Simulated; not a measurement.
# Al3Cu: the cost of one run

Method: DFT PBEsol, scalar-relativistic, plane waves, PAW.

1 further run of the same task is left out (it didn't finish).

## (1) The starting structure

It takes space group Pm-3m (No. 221, cubic). Conventional cell: a = 3.924 Å, b = 3.924 Å, c = 3.924 Å, α = 90.00°, β = 90.00°, γ = 90.00°. Al (site symmetry 4/mmm) is surrounded by 8 Al at 2.77 Å and 4 Cu at 2.77 Å. Around Cu (site symmetry m-3m) lie 12 Al at 2.77 Å.

Coordinates:

```cif
data_structure
_symmetry_space_group_name_H-M 'Pm-3m'
_symmetry_Int_Tables_number 221
_cell_length_a 3.9242
_cell_length_b 3.9242
_cell_length_c 3.9242
_cell_angle_alpha 90.000
_cell_angle_beta 90.000
_cell_angle_gamma 90.000
_cell_volume 60.43
loop_
_atom_site_label
_atom_site_type_symbol
_atom_site_symmetry_multiplicity
_atom_site_Wyckoff_symbol
_atom_site_fract_x
_atom_site_fract_y
_atom_site_fract_z
_atom_site_occupancy
Al1 Al 3 c 0.00000 0.50000 0.50000 1
Cu1 Cu 1 a 0.00000 0.00000 0.00000 1
```

The structure comes from the Materials Project (structure only).

## (2) A random distortion, cell strained

What differs from the listed cell: strain xx, yy, zz, yz, xz, xy = +4.2, +3.3, +4.2, +0.5, +3.0, +1.2 %; atoms moved by 0.25 Å root mean square, at most 0.33 Å.

File input.yaml:

```yaml
crystal:
  lattice:
    - [4.089043825, 0.0472075365, 0.11772453]
    - [0.0472075365, 4.0530986019, 0.0191106154]
    - [0.11772453, 0.0191106154, 4.0902995533]
  atoms:
    - { symbol: Al, position: [0.0171986246, 0.4539747579, 0.4856249161] }
    - { symbol: Al, position: [0.5214568705, 0.0372156933, 0.559370804] }
    - { symbol: Al, position: [0.466071642, 0.5209344646, -0.0748085382] }
    - { symbol: Cu, position: [-0.0047271372, -0.0121249157, 0.0298128181] }
basis:
  ecutwfc: 420
kpoints:
  mp_grid: { grid: [10, 10, 10] }
hamiltonian:
  xc: pbesol
scf:
  occupations: { method: gaussian, width: 0.1 }
output:
  forces: true
  stress: true
  eigenvalues: true
  write_density: true
  write_potential: true
  elf: true
  volumetric_format: npy
```

Run with:

```
dft run input.yaml --threads 1 --pin off --max-ram 1331MiB --backend cpu --events-out ev --progress --plain --runs-dir out
```

**Question.** How long does this run take on 1 thread of an x86-64 CPU, shared host, and how much memory does it need?

About 32 s, with a peak of 0.9 GiB.
